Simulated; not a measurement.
# GaH4+ (singlet): correlated methods under varied settings at a displaced geometry (v1)

What do other methods and options give for GaH4+ (singlet) at this geometry, and how long do they take?

Program: an electronic-structure code, Gaussian basis. Level of theory: the settings change from run to run. These are calculated values, not measurements.

14 further runs of the same task are left out: 3 for a known fault of the program, 5 that didn't finish, 6 set aside as unsound or not needed.

### 1 What is computed

The geometry is a PBE0/def2-TZVP stationary point (not a proven minimum) with its atoms shifted at random (size 0.040 Å). No spin-orbit coupling is included. The filled d shell of Ga may be among the frozen orbitals whatever the setting's name suggests; the logs give the count.

5 atoms, charge 1, spin multiplicity 1.

Atoms are counted from 1 here; the program's logs count them from 0.

Bond lengths: Ga1–H2 1.512 Å, Ga1–H4 1.550 Å, H3–H5 0.825 Å. Angles: H2–Ga1–H4 167.8°.

Coordinates:

```
atom     x (Å)     y (Å)     z (Å)
 Ga1   0.00147  -0.00005  -0.05295
  H2   0.00063   1.50448  -0.20682
  H3   0.04860   0.42564   2.05537
  H4  -0.05418  -1.54037  -0.21963
  H5  -0.09656  -0.38604   2.03368
```

### 2 CCSD(T) on RHF/aug-cc-pVDZ

in.yaml

```yaml
crystal:
  periodic: [false, false, false]
  atoms:
    - {symbol: Ga, position_ang: [0.001467, -0.000053, -0.052948]}
    - {symbol: H, position_ang: [0.000634, 1.504477, -0.206822]}
    - {symbol: H, position_ang: [0.048598, 0.425636, 2.055370]}
    - {symbol: H, position_ang: [-0.054179, -1.540373, -0.219633]}
    - {symbol: H, position_ang: [-0.096563, -0.386043, 2.033683]}
basis:
  gaussian: {orbitals: aug-cc-pVDZ}
total_charge: 1
magnetization: {spin_polarized: false}
correlation: {method: ccsd_t, electrons: outside_noble_gas, diis_vectors: 1}
accuracy: high
scf: {lower_state_search: off}
```

Launch:

```bash
dft run in.yaml --threads 1 --pin off --events-out ev --progress --plain --max-ram 2393MiB
```

The program printed, shortened:

```text
Functional definition: HF
  name "HF"
  cite "Fock, Z. Phys. 61, 126 (1930) doi:10.1007/BF01340294"
  parent pbe
[...]
1432 factors; integrals over basis functions are off by at most 4.6e-9 eV
[...]
mean field -52387.85072004 eV, -1925.2180042010 hartree, gradient 2.0e-8 eV, S^2 0.000000; 0 other end points of the search recorded, 0 dependent functions left out
14 core orbitals not correlated: weight in the atoms' cores, before any rotation towards them, 0.997 or more for the frozen orbitals, at most 0.001 for the correlated occupied ones
reference -52387.85072004 eV, -1925.2180042010 hartree; 3, 3 occupied and 55, 55 virtual orbitals, 1432 factors
second order -2.22209174 eV of doubles, -0.00000000 eV of singles
cycle   1  -2.71036903 eV  change   -4.9e-1 eV  update   5.2e-2
[...]
cycle  24  -2.91587367 eV  change   1.0e-10 eV  update  3.8e-10
perturbative correction -0.02869478 eV, -0.0010545138 hartree
Total energy: -52390.79528849 eV, -1925.3262150956 hartree
Checks for a lower state left out: stability, starts, cluster_reference, orbital_swaps, neighbouring_geometries, increment
```

Run time: 2.6 s. Hardware: 1 thread of Arm Neoverse V2, shared host.

From the report: correlation -2.9446 eV; T1 0.008; largest double amplitude 0.06.

### 3 CISDT/STO-3G

Changes to in.yaml since step 2:

```diff
@@ -9,7 +9,4 @@
 basis:
-  gaussian: {orbitals: aug-cc-pVDZ}
+  gaussian: {orbitals: STO-3G, fitting: {mean_field: def2-universal-jkfit}, point_charges: [{charge: -1.00, position_ang: [4.190, -0.639, 0.372]}]}
 total_charge: 1
-magnetization: {spin_polarized: false}
-correlation: {method: ccsd_t, electrons: outside_noble_gas, diis_vectors: 1}
-accuracy: high
-scf: {lower_state_search: off}
+correlation: {active_space: {ras: {orbitals: [3, 0, 5], electrons: 6, max_holes: 3, max_particles: 3}, fixed_orbitals: true}}
```

The command is unchanged.

The program printed:

```text
Functional definition: HF
  name "HF"
  cite "Fock, Z. Phys. 61, 126 (1930) doi:10.1007/BF01340294"
  parent pbe
  exchange = exact_x
  correlation = 0
338 factors; integrals over basis functions are off by at most 1.6e-2 eV
mean field evaluation 1: about -51783.6702 eV, gradient 9.2e0 eV
mean field evaluation 2: about -51784.0943 eV, gradient 2.6e0 eV
mean field evaluation 4: about -51784.1399 eV, gradient 2.0e-1 eV
mean field -51784.14134698 eV, -1903.0320939499 hartree, gradient 3.6e-6 eV, S^2 0.000000; 0 other end points of the search recorded, 0 dependent functions left out
reference -51784.14134698 eV, -1903.0320939499 hartree; 17, 17 occupied and 5, 5 virtual orbitals, 338 factors
state -51784.57449629 eV, -1903.0480118933 hartree
Total energy: -51784.57449629 eV, -1903.0480118933 hartree
```

Wall time 0.15 s (1 thread of Arm Neoverse V2, shared host).

From the report: 1,236 determinants.

### 4 CCSD/pcseg-2

in.yaml

```yaml
crystal:
  periodic: [false, false, false]
  atoms:
    - {symbol: Ga, position_ang: [0.001467, -0.000053, -0.052948]}
    - {symbol: H, position_ang: [0.000634, 1.504477, -0.206822]}
    - {symbol: H, position_ang: [0.048598, 0.425636, 2.055370]}
    - {symbol: H, position_ang: [-0.054179, -1.540373, -0.219633]}
    - {symbol: H, position_ang: [-0.096563, -0.386043, 2.033683]}
basis:
  gaussian: {orbitals: pcseg-2}
total_charge: 1
magnetization: {spin_polarized: false}
hamiltonian: {xc: {name: r2SCAN}}
correlation: {method: ccsd, electrons: outside_noble_gas}
accuracy: high
scf: {omitted_lower_state_checks: [cluster_reference]}
```

Launched as before.

The program printed, shortened:

```text
Functional definition: r2SCAN
  name "r2SCAN"
  cite "Furness, Kaplan, Ning, Perdew & Sun, J. Phys. Chem. Lett. 11, 8208 (2020) doi:10.1021/acs.jpclett.0c02405"
  cite "Furness, Kaplan, Ning, Perdew & Sun, J. Phys. Chem. Lett. 11, 9248 (2020) doi:10.1021/acs.jpclett.0c03077"
  parent r2scan
[...]
1614 factors; integrals over basis functions are off by at most 4.5e-9 eV
[...]
mean field -52434.42534641 eV, -1926.9295901507 hartree, gradient 5.8e-8 eV, S^2 0.000000; 0 other end points of the search recorded, 0 dependent functions left out
14 core orbitals not correlated: weight in the atoms' cores, before any rotation towards them, 0.995 or more for the frozen orbitals, at most 0.001 for the correlated occupied ones
reference -52388.50397179 eV, -1925.2420107599 hartree; 3, 3 occupied and 82, 82 virtual orbitals, 1614 factors
second order -2.64211150 eV of doubles, -0.20816207 eV of singles
cycle   1  -3.26256572 eV  change   -4.2e-1 eV  update   4.8e-2
[...]
cycle  21  -3.44976627 eV  change  -3.1e-10 eV  update  3.0e-10
Total energy: -52391.95373806 eV, -1925.3687873321 hartree
Checks for a lower state left out: cluster_reference
```

It took 14 s on 1 thread of Arm Neoverse V2, shared host; peak memory 0.53 GiB.

From the report: correlation -3.4498 eV; T1 0.027; largest double amplitude 0.07. The orbitals are Kohn-Sham ones, so correlation energy and T1 don't compare with those on Hartree-Fock orbitals.

### 5 BCCD(T) on UHF/def2-SVP

Changes to in.yaml since step 4:

```diff
@@ -9,8 +9,5 @@
 basis:
-  gaussian: {orbitals: pcseg-2}
+  gaussian: {orbitals: def2-SVP}
 total_charge: 1
-magnetization: {spin_polarized: false}
-hamiltonian: {xc: {name: r2SCAN}}
-correlation: {method: ccsd, electrons: outside_noble_gas}
-accuracy: high
-scf: {omitted_lower_state_checks: [cluster_reference]}
+magnetization: {spin_polarized: true, initial_magnetization: 0}
+correlation: {method: bccd_t, electrons: outside_noble_gas}
```

Same command.

The program printed, shortened:

```text
Functional definition: HF
  name "HF"
  cite "Fock, Z. Phys. 61, 126 (1930) doi:10.1007/BF01340294"
  parent pbe
[...]
529 factors; integrals over basis functions are off by at most 1.5e-3 eV
[...]
mean field -52381.94741680 eV, -1925.0010618082 hartree, gradient 4.4e-6 eV, S^2 0.000000; 1 other end points of the search recorded, 0 dependent functions left out
14 core orbitals not correlated: weight in the atoms' cores, before any rotation towards them, 0.997 or more for the frozen orbitals, at most 0.002 for the correlated occupied ones
reference -52381.94741680 eV, -1925.0010618082 hartree; 3, 3 occupied and 35, 35 virtual orbitals, 529 factors
second order -2.16207502 eV of doubles, -0.00000000 eV of singles
cycle   1  -2.63359447 eV  change   -4.7e-1 eV  update   5.0e-2
[...]
cycle   8  -2.82688879 eV  change   -5.8e-6 eV  update   5.9e-6
perturbative correction -0.02664124 eV, -0.0009790474 hartree
Total energy: -52384.80094683 eV, -1925.1059271025 hartree
```

It took 0.84 s on 1 thread of Arm Neoverse V2, shared host.

From the report: ⟨S²⟩ of the determinant 0.000 (pure singlet: 0.00); correlation -2.8535 eV; largest double amplitude 0.08.

### 6 CCSDT(Q) on UHF/def2-SVP

Changes to in.yaml since step 5:

```diff
@@ -12,2 +12,2 @@
 magnetization: {spin_polarized: true, initial_magnetization: 0}
-correlation: {method: bccd_t, electrons: outside_noble_gas}
+correlation: {method: ccsdt_q, electrons: outside_noble_gas, diis_vectors: 1}
```

Launched as before.

The program printed, shortened:

```text
Functional definition: HF
  name "HF"
  cite "Fock, Z. Phys. 61, 126 (1930) doi:10.1007/BF01340294"
  parent pbe
[...]
882 factors; integrals over basis functions are off by at most 2.4e-7 eV
[...]
mean field -52381.94748199 eV, -1925.0010642039 hartree, gradient 7.8e-6 eV, S^2 0.000000; 0 other end points of the search recorded, 0 dependent functions left out
14 core orbitals not correlated: weight in the atoms' cores, before any rotation towards them, 0.997 or more for the frozen orbitals, at most 0.002 for the correlated occupied ones
reference -52381.94748199 eV, -1925.0010642039 hartree; 3, 3 occupied and 35, 35 virtual orbitals, 882 factors
second order -2.16208990 eV of doubles, -0.00000000 eV of singles
cycle   1  -2.63015277 eV  change   -4.7e-1 eV  update   5.2e-2
[...]
cycle  17  -2.86147218 eV  change   -1.9e-7 eV  update   2.3e-7
perturbative correction -0.00068033 eV, -0.0000250017 hartree
Total energy: -52384.80963450 eV, -1925.1062463687 hartree
```

Run time: 11 s. Hardware: 1 thread of Arm Neoverse V2, shared host.

From the report: ⟨S²⟩ of the determinant 0.000 (pure singlet: 0.00); correlation -2.8622 eV; T1 0.009; largest double amplitude 0.08.

### 7 CCSD(T) on RHF/cc-pVTZ

Changes to in.yaml since step 6:

```diff
@@ -9,5 +9,7 @@
 basis:
-  gaussian: {orbitals: def2-SVP}
+  gaussian: {orbitals: cc-pVTZ}
 total_charge: 1
-magnetization: {spin_polarized: true, initial_magnetization: 0}
-correlation: {method: ccsdt_q, electrons: outside_noble_gas, diis_vectors: 1}
+magnetization: {spin_polarized: false}
+correlation: {method: ccsd_t, electrons: outside_noble_gas}
+accuracy: high
+output: {forces: true}
```

Launched as before.

The program printed, shortened:

```text
Functional definition: HF
  name "HF"
  cite "Fock, Z. Phys. 61, 126 (1930) doi:10.1007/BF01340294"
  parent pbe
[...]
1619 factors; integrals over basis functions are off by at most 4.7e-9 eV
[...]
mean field -52389.87150972 eV, -1925.2922668518 hartree, gradient 6.3e-8 eV, S^2 0.000000; 0 other end points of the search recorded, 0 dependent functions left out
14 core orbitals not correlated: weight in the atoms' cores, before any rotation towards them, 0.997 or more for the frozen orbitals, at most 0.002 for the correlated occupied ones
reference -52389.87150972 eV, -1925.2922668518 hartree; 3, 3 occupied and 82, 82 virtual orbitals, 1619 factors
second order -2.56181114 eV of doubles, -0.00000000 eV of singles
cycle   1  -3.00146631 eV  change   -4.4e-1 eV  update   5.0e-2
[...]
cycle  20  -3.20266786 eV  change  -4.1e-10 eV  update  4.1e-10
perturbative correction -0.03429615 eV, -0.0012603601 hartree
[...]
Total energy: -52393.10847372 eV, -1925.4112230848 hartree
Atom 0 at     0.001467    -0.000053    -0.052948 Å, force    -0.093661    -0.629345    -0.153880 eV/Å
Atom 1 at     0.000634     1.504477    -0.206822 Å, force     0.051490     0.541596    -0.102497 eV/Å
Atom 2 at     0.048598     0.425636     2.055370 Å, force    -0.327409    -1.701023     0.052911 eV/Å
Atom 3 at    -0.054179    -1.540373    -0.219633 Å, force     0.040220     0.117685    -0.006854 eV/Å
Atom 4 at    -0.096563    -0.386043     2.033683 Å, force     0.329360     1.671087     0.210319 eV/Å
Dipole moment:     0.010154     0.005046     0.260008 e Å
```

Run time: 26 s. Hardware: 1 thread of Arm Neoverse V2, shared host; peak memory 0.7 GiB.

From the report: correlation -3.2370 eV; T1 0.008; largest double amplitude 0.07.

### 8 All runs side by side

Where basis and cores are those of an earlier RCCSDT(Q)/cc-pVTZ run (-52393.1181 eV), and the state is the same kind, the miss against it is given.

```
                               level         correlated  functions  energy (eV)  from RCCSDT(Q) (meV)    time
          CCSD(T) on RHF/aug-cc-pVDZ  outside noble gas         72  -52390.7953                         2.6 s
CISDT/STO-3G (beside a point charge)  outside noble gas         22  -51784.5745                        0.15 s
   CCSD/pcseg-2 (on r2SCAN orbitals)  outside noble gas         99  -52391.9537                          14 s
             BCCD(T) on UHF/def2-SVP  outside noble gas         52  -52384.8009                        0.84 s
            CCSDT(Q) on UHF/def2-SVP  outside noble gas         52  -52384.8096                          11 s
              CCSD(T) on RHF/cc-pVTZ  outside noble gas         99  -52393.1085                   9.6    26 s
```

### 9 What came out

| quantity | value |
| --- | --- |
| runs | 6 |
| quickest | CISDT/STO-3G (beside a point charge), 0.15 s |
| slowest | CCSD(T) on RHF/cc-pVTZ, 26 s |

Total energies in different bases, with other cores or another treatment of relativity can't be set against each other. CCSD(T) on RHF/cc-pVTZ took 170 times as long as CISDT/STO-3G (beside a point charge); the jobs differ in more than the method.
